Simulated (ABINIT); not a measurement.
Ge2W:

```
CELL_PARAMETERS angstrom
-1.66000 1.66000 4.09600
1.66000 -1.66000 4.09600
1.66000 1.66000 -4.09600
ATOMIC_POSITIONS crystal
W 0.00000 0.00000 0.00000
Ge 0.66670 0.66670 0.00000
Ge 0.33330 0.33330 0.00000
```

- Program: ABINIT 10.8.3 (patched build)
- Task: relaxation of cell and atoms
- Functional: LDA
- Potentials or basis: JTH PAW LDA v2.0
- Cutoff: 599 eV
- k mesh: 8 × 8 × 8
- Occupations: fermi-dirac, width 0.05 eV
- Spin: no spin polarisation

At the start: pressure -5.5 GPa; volume 15.05 Å³/atom.

Task: Where does the relaxation end?

Result: Over 7 steps the energy falls by 15.0 meV/atom and the volume is 14.66 Å³/atom (-2.6 %); space group I4/mmm (No. 139, to 0.05 Å).

Step by step:
```
step  energy change (eV)  largest force (eV/Å)  pressure (GPa)  volume (Å³)
   1              0.0000                0.6594           -5.54        45.15
   2             -0.0268                0.5268           -2.29        44.39
   3             -0.0391                0.2922            1.07        43.68
   4             -0.0417                0.2002            1.10        43.69
   5             -0.0449                0.0084            0.24        43.93
   6             -0.0450                0.0016            0.02        43.97
   7             -0.0450                0.0001           -0.01        43.98
```

Final structure:
```xyz
3
Lattice="-1.6444 1.6444 4.0658 1.6444 -1.6444 4.0658 1.6444 1.6444 -4.0658" Properties=species:S:1:pos:R:3 pbc="T T T"
W     0.0000    0.0000    0.0000
Ge    0.0000    0.0000    5.3865
Ge    0.0000    0.0000    2.7452
```

Run time: the LDA cell relaxation behind this (3 atoms in its input) took 22 min of wall time on one thread of Arm Neoverse V1. The command was `abinit run.abi > log 2>&1`. The host was shared with other jobs.
